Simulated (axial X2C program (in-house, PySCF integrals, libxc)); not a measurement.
# RbH: bond curves with and without spin–orbit coupling

What are the state, bond length, wavenumber and bond energy of RbH, and what does spin–orbit coupling change?

Program: an in-house X2C program for linear molecules on PySCF integrals. Level of theory: all-electron X2C, Rb dyall-cv3z, H dyall-v3z. These are calculated values, not measurements.

**The experiment to reproduce.**

Huber and Herzberg, Constants of Diatomic Molecules, 1979 reports, for the gas: bond length Re 2.367 Å; harmonic wavenumber ωe 936.94 cm⁻¹.

The results are compared with them further down.

### 1 The job

Contents of task.json:

```json
{"zs": [37, 1], "q": 0, "bas": ["dyall-cv3z", "dyall-v3z"], "levels": ["PBE0", "HF", "BHandHLYP"], "cc": true, "r0": 2.42, "thr": -2.0, "nmax": 90, "npts": 10, "nst": 2, "ntry": 6}
```

Keys: zs atomic numbers; q charge; bas basis sets; levels methods (HF also brings MP2); cc coupled cluster on or off; r0 starting distance in Å; thr threshold in hartree for freezing inner shells (an s shell follows its p shell); nmax most natural virtual spinors; npts points asked for on the curve; nst determinants followed; ntry starts of the search.

Started as:

```console
> python so2c.py task.json out
```

Spin-free means the one-electron spin-free X2C Hamiltonian; two-component (2c) means X2C with spin–orbit coupling and atomic mean-field two-electron Coulomb and Gaunt terms. Basis: Rb dyall-cv3z contracted to [12s13p8d4f1g], H dyall-v3z contracted to [6s2p1d]; Gaussian nuclei, density fitting. Masses: Rb 84.912 u, H 1.008 u.

Notation: σ, π±, δ± give the projection m of an orbital's angular momentum (0, ±1, ±2), α and β its spin, Λ and M_S the sums; ω is the projection of a spinor's total angular momentum and Ω the sum. Logs are in hartree.

The results follow Hamiltonian by Hamiltonian and level by level.

### 2 State search with PBE0

PBE0 moves the distance from 2.420 Å to 2.357 Å and compares determinants there.

Spin-free determinants:

```
ΔE (eV)           state                    open shells
   0.00  M_S = 0, Λ = 0                   closed shell
   2.13  M_S = 1, Λ = 0   beyond closed shells: 2 × σα
   3.25  M_S = 1, Λ = 1  beyond closed shells: σα, π+α
   3.30  M_S = 0, Λ = 1  beyond closed shells: σα, π+β
   4.40  M_S = 1, Λ = 2  beyond closed shells: σα, δ+α
   4.40  M_S = 0, Λ = 2  beyond closed shells: σα, δ+β
```

Two-component determinants:

```
ΔE (eV)  state                              open shells
   0.00  Ω = 0                             closed shell
   2.13  Ω = 1        excess of +ω over −ω: 2 × ω = 1/2
   3.26  Ω = 2   excess of +ω over −ω: ω = 1/2, ω = 3/2
   3.32  Ω = 1  excess of +ω over −ω: ω = -1/2, ω = 3/2
   4.40  Ω = 3   excess of +ω over −ω: ω = 1/2, ω = 5/2
   4.40  Ω = 2  excess of +ω over −ω: ω = -1/2, ω = 5/2
```

### 3 PBE0, spin-free

State followed: M_S = 0, Λ = 0 (closed shell). The scan is laid around 2.357 Å, a first estimate of the minimum, and this SCF restarts from the orbitals of the search.

The SCF at the reference distance of 2.357 Å:

```text
spin-free X2C-1e  PBE0
basis functions 145  fitting functions 769  grid points 5062
iter        total energy     max residual
   1      -2981.287291438     1.49e-06
   2      -2981.287291438     9.41e-07
converged
one-electron -4150.16250700  Coulomb 1262.25503577  exact exchange -25.01695775  xc functional -76.66984455  nuclear repulsion 8.30698210
```

Along the bond, energies from the lowest point:

```tsv
R (Å)	E (eV)	μ (D)	HOMO (eV)	LUMO (eV)	iterations
2.051	0.2019	-6.63	-4.25	-0.90	8
2.145	0.0879	-7.02	-4.23	-0.96	8
2.216	0.0363	-7.29	-4.21	-1.00	8
2.286	0.0084	-7.56	-4.19	-1.04	8
2.357	0.0000	-7.83	-4.16	-1.08	2
2.439	0.0104	-8.12	-4.12	-1.13	7
2.522	0.0382	-8.42	-4.08	-1.18	7
2.628	0.0935	-8.78	-4.03	-1.24	8
2.758	0.1826	-9.22	-3.97	-1.32	8
2.946	0.3381	-9.83	-3.87	-1.43	8
```

Dipoles are positive if H is the positive end.

Outer orbitals at the reference distance:

| symmetry | occupied | ε (eV) | atomic character |
| --- | --- | --- | --- |
| σα | yes | -34.35 | 100% Rb s |
| π-α | yes | -17.34 | 100% Rb p |
| π+α | yes | -17.34 | 100% Rb p |
| σα | yes | -17.15 | 98% Rb p |
| σα | yes | -4.16 | 65% H s, 20% Rb s, 8% Rb d |
| σα | no | -1.08 | 61% Rb s, 33% Rb p, 4% H s |
| π-α | no | -0.07 | 97% Rb p, 3% Rb d |
| π+α | no | -0.07 | 97% Rb p, 3% Rb d |
| σα | no | 0.29 | 62% Rb p, 22% Rb s, 15% Rb d |

PBE0 fields in the half plane through the axis: z from -2.4 to 4.5 Å across, distance from the axis 0.15 to 2.25 Å upwards; Rb lies at z = 0 and H at z = 2.357 Å; the ELF is damped to zero where the density is low.

log10 density (e/bohr³). Ten even steps from ' ' (-4.45 ) to '@' (1.50 ):
```
        ....................::::..........      
    ......::::::::::::::::::::::::::::......    
  ......::::----------::::::------::::::::....  
....::::----==========----------------::::::....
....::----==++++++++====----========----::::....
..::::--==++++******++++==============----::::..
..::----==++**######**++====++++++++====--::::..
..::--==++****%%@@%%**++++==++++**++====--::::..
```

ELF. Ten even steps from '0' (0.00 ) to '9' (1.00 ):
```
000000000000013443200000
000000000000026888741000
000000122100027999985100
000012455520028999999510
000135778762029999999830
001257887884139999999961
001468722276139999999982
012478463647239999999982
```

Re = 2.356 Å, ωe = 939 cm⁻¹, ωexe = 13.5 cm⁻¹, Be = 3.049 cm⁻¹, De = 1.68 eV, μ = -7.82 D.

### 4 HF, spin-free

Output at 2.357 Å:

```text
spin-free X2C-1e  HF
basis functions 145  fitting functions 769  grid points 5062
iter        total energy     max residual
   1      -2979.668320135     1.53e-01
   2      -2979.682043506     4.05e-03
   3      -2979.682467719     1.08e-03
   4      -2979.682529672     5.59e-04
   5      -2979.682545084     1.90e-04
   6      -2979.682549997     3.86e-05
   7      -2979.682550156     1.19e-05
   8      -2979.682550170     3.72e-06
   9      -2979.682550171     7.33e-07
converged
one-electron -4149.92400487  Coulomb 1262.06487655  exact exchange -100.13040395  xc functional 0.00000000  nuclear repulsion 8.30698210
```

Re = 2.442 Å, ωe = 913 cm⁻¹, ωexe = 12 cm⁻¹, Be = 2.838 cm⁻¹, De = 0.836 eV, μ = -9.30 D.

### 5 BHandHLYP, spin-free

Output at 2.357 Å:

```text
spin-free X2C-1e  BHandHLYP
basis functions 145  fitting functions 769  grid points 5062
iter        total energy     max residual
   1      -2981.584054580     3.66e-02
   2      -2981.585173696     2.39e-03
   3      -2981.585201812     1.75e-03
   4      -2981.585213714     6.44e-05
   5      -2981.585214075     2.92e-05
   6      -2981.585214122     5.76e-06
   7      -2981.585214127     2.25e-06
   8      -2981.585214127     2.82e-07
converged
one-electron -4150.23397882  Coulomb 1262.34586894  exact exchange -50.04663033  xc functional -51.95745602  nuclear repulsion 8.30698210
```

Re = 2.369 Å, ωe = 949 cm⁻¹, ωexe = 13.1 cm⁻¹, Be = 3.015 cm⁻¹, De = 1.73 eV, μ = -8.26 D.

### 6 Correlated methods, spin-free

Correlated methods: 10 electrons correlated (frozen shells, counted by type: Rb 3 s, 2 p, 1 d; H none), 194 virtual spinors in MP2, 90 natural virtuals in coupled cluster.

Output of the correlated part at 2.357 Å:

```text
correlated 10  virtual 194  natural virtual 90  E(MP2) -0.219857507  MP2 remainder -0.004233335
iter   CCSD correlation   residual
   1     -0.233298903   8.93e-02
   2     -0.239115005   3.31e-02
   3     -0.239311524   1.03e-02
   4     -0.239261138   5.14e-03
   5     -0.239284311   1.33e-03
   6     -0.239287581   2.43e-04
   7     -0.239288912   5.19e-05
   8     -0.239289025   1.28e-05
   9     -0.239288950   3.28e-06
  10     -0.239288948   1.10e-06
(T) -0.006363162  T1 0.0151  D1 0.0335  max T2 0.093
```

T1 in the output is the amplitude norm over the root of the electron number; divide by √2 for the Lee–Taylor value.

MP2: Re = 2.352 Å, ωe = 968 cm⁻¹, Be = 3.059 cm⁻¹, De = 1.49 eV.

CCSD: Re = 2.376 Å, ωe = 941 cm⁻¹, ωexe = 13.9 cm⁻¹, Be = 2.998 cm⁻¹, De = 1.72 eV. T1 at Re = 0.011 (Lee–Taylor, the printed value over √2).

CCSD(T): Re = 2.370 Å, ωe = 944 cm⁻¹, ωexe = 14 cm⁻¹, Be = 3.013 cm⁻¹, De = 1.72 eV. T1 at Re = 0.011 (Lee–Taylor, the printed value over √2).

### 7 A higher determinant, spin-free

State: M_S = 1, Λ = 0 (beyond closed shells: 2 × σα).

Output at the reference distance:

```text
spin-free X2C-1e  PBE0
basis functions 145  fitting functions 769  grid points 5062
iter        total energy     max residual
   1      -2981.208884438     1.67e-06
   2      -2981.208884438     1.32e-06
converged
one-electron -4149.15901811  Coulomb 1261.27091067  exact exchange -25.00957949  xc functional -76.61817961  nuclear repulsion 8.30698210
```

```tsv
R (Å)	E above the lowest PBE0 point (eV)
2.051	2.516
2.145	2.366
2.216	2.275
2.286	2.198
2.357	2.134
2.439	2.071
2.522	2.019
2.628	1.965
2.758	1.914
```

No constants are quoted: the lowest point is the long end of the scan.

### 8 The spin-free curves together

Energy (eV) of the followed determinant, spin-free, from each level's lowest point:

```tsv
R (Å)	PBE0	HF	MP2	CCSD	CCSD(T)	BHandHLYP
2.051	0.202	0.337	0.208	n/a	n/a	0.227
2.145	0.088	0.177	0.090	0.108	0.102	0.103
2.216	0.036	0.096	0.036	0.048	0.045	0.045
2.286	0.008	0.043	0.008	0.014	0.012	0.012
2.357	0.000	0.012	0.000	0.000	0.000	0.000
2.439	0.010	0.000	0.012	0.006	0.007	0.007
2.522	0.038	0.009	0.042	0.030	0.033	0.033
2.628	0.094	0.045	0.102	0.081	0.086	0.088
2.758	0.183	0.116	0.198	n/a	n/a	0.177
2.946	0.338	0.256	0.366	n/a	n/a	0.336
```

### 9 PBE0, 2c

State followed: Ω = 0 (closed shell). The scan is laid around 2.357 Å, a first estimate of the minimum, and this SCF restarts from the orbitals of the search.

Output at 2.357 Å:

```text
two-component X2C + atomic mean field  PBE0
basis functions 145  fitting functions 769  grid points 5062
iter        total energy     max residual
   1      -2980.205551157     7.78e-06
   2      -2980.205551158     6.95e-06
converged
one-electron -4147.32490060  Coulomb 1261.66615088  exact exchange -25.00607515  xc functional -76.63679594  nuclear repulsion 8.30698210  atomic mean-field constant -1.21091244
```

Along the bond, energies from the lowest point:

```tsv
R (Å)	E (eV)	μ (D)	HOMO (eV)	LUMO (eV)	iterations
2.051	0.2015	-6.62	-4.25	-0.90	8
2.145	0.0876	-7.01	-4.23	-0.96	8
2.216	0.0362	-7.29	-4.21	-1.00	8
2.286	0.0083	-7.56	-4.19	-1.04	8
2.357	0.0000	-7.82	-4.16	-1.08	2
2.439	0.0105	-8.12	-4.12	-1.13	7
2.522	0.0384	-8.41	-4.08	-1.18	7
2.628	0.0938	-8.78	-4.03	-1.24	8
2.758	0.1829	-9.22	-3.97	-1.32	8
2.946	0.3386	-9.83	-3.88	-1.43	8
```

Dipoles are positive if H is the positive end.

Outer spinors at the reference distance:

```
  ω  occupied  ε (eV)              atomic character     λ mixture
1/2       yes  -34.36                     100% Rb s        100% σ
1/2       yes  -17.87                     100% Rb p  75% π, 25% σ
3/2       yes  -17.05                     100% Rb p        100% π
1/2       yes  -16.91                      99% Rb p  75% σ, 25% π
1/2       yes   -4.16    65% H s, 20% Rb s, 8% Rb d        100% σ
1/2        no   -1.08    61% Rb s, 33% Rb p, 4% H s        100% σ
1/2        no   -0.07             97% Rb p, 3% Rb d        100% π
3/2        no   -0.06             97% Rb p, 3% Rb d        100% π
1/2        no    0.29  62% Rb p, 21% Rb s, 15% Rb d        100% σ
```

PBE0 fields in the half plane through the axis: z from -2.4 to 4.5 Å across, distance from the axis 0.15 to 2.25 Å upwards; Rb lies at z = 0 and H at z = 2.357 Å; the ELF is damped to zero where the density is low.

log10 density (e/bohr³). Ten even steps from '0' (-4.45 ) to '9' (1.50 ):
```
000011111111112211111000
001112222222222222211100
011122333332223332222110
112233444443333333322211
112334555544334444332211
122345566655444444433221
123345677765445555443221
123456689865545565443221
```

ELF. Ten even steps from ' ' (0.00 ) to '@' (1.00 ):
```
                          ..--====--::          
                          ::**%%%%%%##==..      
            ..::::..      ::##@@@@@@@@%%++..    
        ..::==++++++::    ::%%@@@@@@@@@@@@++..  
      ..--++####%%##**::  ::@@@@@@@@@@@@@@%%--  
    ..::++##%%%%##%%%%==..--@@@@@@@@@@@@@@@@**..
    ..==**%%##::::::##**..--@@@@@@@@@@@@@@@@%%::
  ..::==##%%==**--**==##::--@@@@@@@@@@@@@@@@%%::
```

Re = 2.356 Å, ωe = 939 cm⁻¹, ωexe = 13.5 cm⁻¹, Be = 3.05 cm⁻¹, De = 1.68 eV, μ = -7.81 D.

### 10 HF, 2c

The SCF at the reference distance of 2.357 Å:

```text
two-component X2C + atomic mean field  HF
basis functions 145  fitting functions 769  grid points 5062
iter        total energy     max residual
   1      -2978.586980677     1.52e-01
   2      -2978.600701902     4.08e-03
   3      -2978.601126678     1.09e-03
   4      -2978.601188707     5.58e-04
   5      -2978.601204088     1.89e-04
   6      -2978.601208991     3.86e-05
   7      -2978.601209150     1.19e-05
   8      -2978.601209164     3.73e-06
   9      -2978.601209165     7.34e-07
converged
one-electron -4147.08529556  Coulomb 1261.47487522  exact exchange -100.08685849  xc functional 0.00000000  nuclear repulsion 8.30698210  atomic mean-field constant -1.21091244
```

Re = 2.442 Å, ωe = 913 cm⁻¹, ωexe = 12 cm⁻¹, Be = 2.839 cm⁻¹, De = 0.836 eV, μ = -9.29 D.

### 11 BHandHLYP, 2c

The SCF at the reference distance of 2.357 Å:

```text
two-component X2C + atomic mean field  BHandHLYP
basis functions 145  fitting functions 769  grid points 5062
iter        total energy     max residual
   1      -2980.502265820     3.64e-02
   2      -2980.503385474     2.38e-03
   3      -2980.503413625     1.74e-03
   4      -2980.503425473     6.51e-05
   5      -2980.503425834     2.92e-05
   6      -2980.503425882     5.75e-06
   7      -2980.503425886     2.23e-06
   8      -2980.503425886     2.86e-07
converged
one-electron -4147.39518391  Coulomb 1261.75576342  exact exchange -50.02484897  xc functional -51.93522608  nuclear repulsion 8.30698210  atomic mean-field constant -1.21091244
```

Re = 2.369 Å, ωe = 949 cm⁻¹, ωexe = 13.1 cm⁻¹, Be = 3.015 cm⁻¹, De = 1.73 eV, μ = -8.26 D.

### 12 Correlated methods, 2c

Correlated methods: 10 electrons correlated (frozen shells, counted by type: Rb 3 s, 2 p, 1 d; H none), 194 virtual spinors in MP2, 90 natural virtuals in coupled cluster.

Output of the correlated part at 2.357 Å:

```text
correlated 10  virtual 194  natural virtual 90  E(MP2) -0.219849005  MP2 remainder -0.004229469
iter   CCSD correlation   residual
   1     -0.233290217   8.93e-02
   2     -0.239107600   3.31e-02
   3     -0.239304867   1.03e-02
   4     -0.239254405   5.15e-03
   5     -0.239277579   1.33e-03
   6     -0.239280850   2.43e-04
   7     -0.239282182   5.21e-05
   8     -0.239282295   1.29e-05
   9     -0.239282218   3.35e-06
  10     -0.239282217   1.15e-06
(T) -0.006365107  T1 0.0151  D1 0.0335  max T2 0.093
```

MP2: Re = 2.352 Å, ωe = 969 cm⁻¹, Be = 3.06 cm⁻¹, De = 1.49 eV.

CCSD: Re = 2.376 Å, ωe = 941 cm⁻¹, ωexe = 13.9 cm⁻¹, Be = 2.998 cm⁻¹, De = 1.72 eV. T1 at Re = 0.011 (Lee–Taylor, the printed value over √2).

CCSD(T): Re = 2.370 Å, ωe = 944 cm⁻¹, ωexe = 14 cm⁻¹, Be = 3.014 cm⁻¹, De = 1.72 eV. T1 at Re = 0.011 (Lee–Taylor, the printed value over √2).

### 13 A higher determinant, 2c

State: Ω = 1 (excess of +ω over −ω: 2 × ω = 1/2).

Output at the reference distance:

```text
two-component X2C + atomic mean field  PBE0
basis functions 145  fitting functions 769  grid points 5062
iter        total energy     max residual
   1      -2980.127130497     7.34e-06
   2      -2980.127130498     6.93e-06
converged
one-electron -4146.32164853  Coulomb 1260.68229660  exact exchange -24.99870114  xc functional -76.58514709  nuclear repulsion 8.30698210  atomic mean-field constant -1.21091244
```

```tsv
R (Å)	E above the lowest PBE0 point (eV)
2.051	2.516
2.145	2.366
2.216	2.275
2.286	2.199
2.357	2.134
2.439	2.071
2.522	2.019
2.628	1.965
2.758	1.914
```

No constants are quoted: the lowest point is the long end of the scan.

### 14 The 2c curves together

Energy (eV) of the followed determinant, 2c, from each level's lowest point:

```tsv
R (Å)	PBE0	HF	MP2	CCSD	CCSD(T)	BHandHLYP
2.051	0.201	0.337	0.207	n/a	n/a	0.227
2.145	0.088	0.177	0.089	0.107	0.102	0.102
2.216	0.036	0.096	0.036	0.048	0.045	0.045
2.286	0.008	0.042	0.008	0.014	0.012	0.012
2.357	0.000	0.012	0.000	0.000	0.000	0.000
2.439	0.010	0.000	0.012	0.006	0.007	0.007
2.522	0.038	0.009	0.043	0.030	0.033	0.033
2.628	0.094	0.045	0.103	0.082	0.086	0.088
2.758	0.183	0.117	0.199	n/a	n/a	0.177
2.946	0.339	0.256	0.367	n/a	n/a	0.336
```

Time for the job: 58 s (1 thread of Arm Neoverse V1, shared host).

### 15 Constants

Lowest determinant that the search found at its distance, spin-free: M_S = 0, Λ = 0 (closed shell).

Lowest determinant that the search found at its distance, 2c: Ω = 0 (closed shell).

```json
{"Hamiltonian": "spin-free", "level": "PBE0", "Re (Å)": "2.356", "ωe (cm⁻¹)": "939", "De (eV)": "1.68", "μ (D)": "-7.82"}
{"Hamiltonian": "spin-free", "level": "HF", "Re (Å)": "2.442", "ωe (cm⁻¹)": "913", "De (eV)": "0.836", "μ (D)": "-9.30"}
{"Hamiltonian": "spin-free", "level": "MP2", "Re (Å)": "2.352", "ωe (cm⁻¹)": "968", "De (eV)": "1.49", "μ (D)": "n/a"}
{"Hamiltonian": "spin-free", "level": "CCSD", "Re (Å)": "2.376", "ωe (cm⁻¹)": "941", "De (eV)": "1.72", "μ (D)": "n/a"}
{"Hamiltonian": "spin-free", "level": "CCSD(T)", "Re (Å)": "2.370", "ωe (cm⁻¹)": "944", "De (eV)": "1.72", "μ (D)": "n/a"}
{"Hamiltonian": "spin-free", "level": "BHandHLYP", "Re (Å)": "2.369", "ωe (cm⁻¹)": "949", "De (eV)": "1.73", "μ (D)": "-8.26"}
{"Hamiltonian": "2c", "level": "PBE0", "Re (Å)": "2.356", "ωe (cm⁻¹)": "939", "De (eV)": "1.68", "μ (D)": "-7.81"}
{"Hamiltonian": "2c", "level": "HF", "Re (Å)": "2.442", "ωe (cm⁻¹)": "913", "De (eV)": "0.836", "μ (D)": "-9.29"}
{"Hamiltonian": "2c", "level": "MP2", "Re (Å)": "2.352", "ωe (cm⁻¹)": "969", "De (eV)": "1.49", "μ (D)": "n/a"}
{"Hamiltonian": "2c", "level": "CCSD", "Re (Å)": "2.376", "ωe (cm⁻¹)": "941", "De (eV)": "1.72", "μ (D)": "n/a"}
{"Hamiltonian": "2c", "level": "CCSD(T)", "Re (Å)": "2.370", "ωe (cm⁻¹)": "944", "De (eV)": "1.72", "μ (D)": "n/a"}
{"Hamiltonian": "2c", "level": "BHandHLYP", "Re (Å)": "2.369", "ωe (cm⁻¹)": "949", "De (eV)": "1.73", "μ (D)": "-8.26"}
```

Dipoles are positive if H is the positive end.

Measured (Huber and Herzberg, Constants of Diatomic Molecules, 1979): Re = 2.367 Å, ωe = 936.94 cm⁻¹.

Differences from the measured constants (2c results):

```tsv
level	Re (mÅ)	ωe (%)
PBE0	-11	+0.2
HF	+75	-2.5
MP2	-15	+3.4
CCSD	+9	+0.5
CCSD(T)	+3	+0.8
BHandHLYP	+2	+1.3
```

Time per point (s) on 1 thread of Arm Neoverse V1, shared host (2c runs; CCSD comes with the CCSD(T) run); the times are rough: PBE0 0.16, HF 0.098, MP2 0.18, CCSD(T) 2.3, BHandHLYP 0.18.

Cheap and still within 12 mÅ and 2.5 % of the measured constants: BHandHLYP (0.18 s), PBE0 (0.16 s), against 2.3 s for the dearest run.

What this shows: Against the measured constants, the bond length is nearest at BHandHLYP (+2 mÅ) and farthest at HF (+75 mÅ); the wavenumber is nearest at PBE0 (+0.2 %) and farthest at MP2 (+3.4 %). At CCSD(T), going from spin-free to two-component changes Re by 0 mÅ, ωe by 0.0 %, which is small (part of it comes from the scalar share of the two-electron terms). De moves by 0.00 eV; both De rest on single-determinant atoms, which can miss part of an open shell's spin–orbit lowering.

De refers to Rb + H, each in the lowest determinant found, which need not be this curve's own limit. The state is a single determinant with fixed occupations, the lowest that a limited PBE0 search found. Closed shells are restricted here (equal orbitals for both partners), which fails at long range if the bond breaks into open shells. Dissociation energies refer to the lowest single-determinant-based atoms at the same level and basis. CCSD and (T) use frozen natural virtuals with an MP2 correction for the truncation.

Timing: 13 timed runs behind this (inputs of 2 atoms) took 0.68 to 16 s of wall time each (median 1.8 s), on one thread of Arm Neoverse V1. The machines were shared with other jobs, which can slow a run.
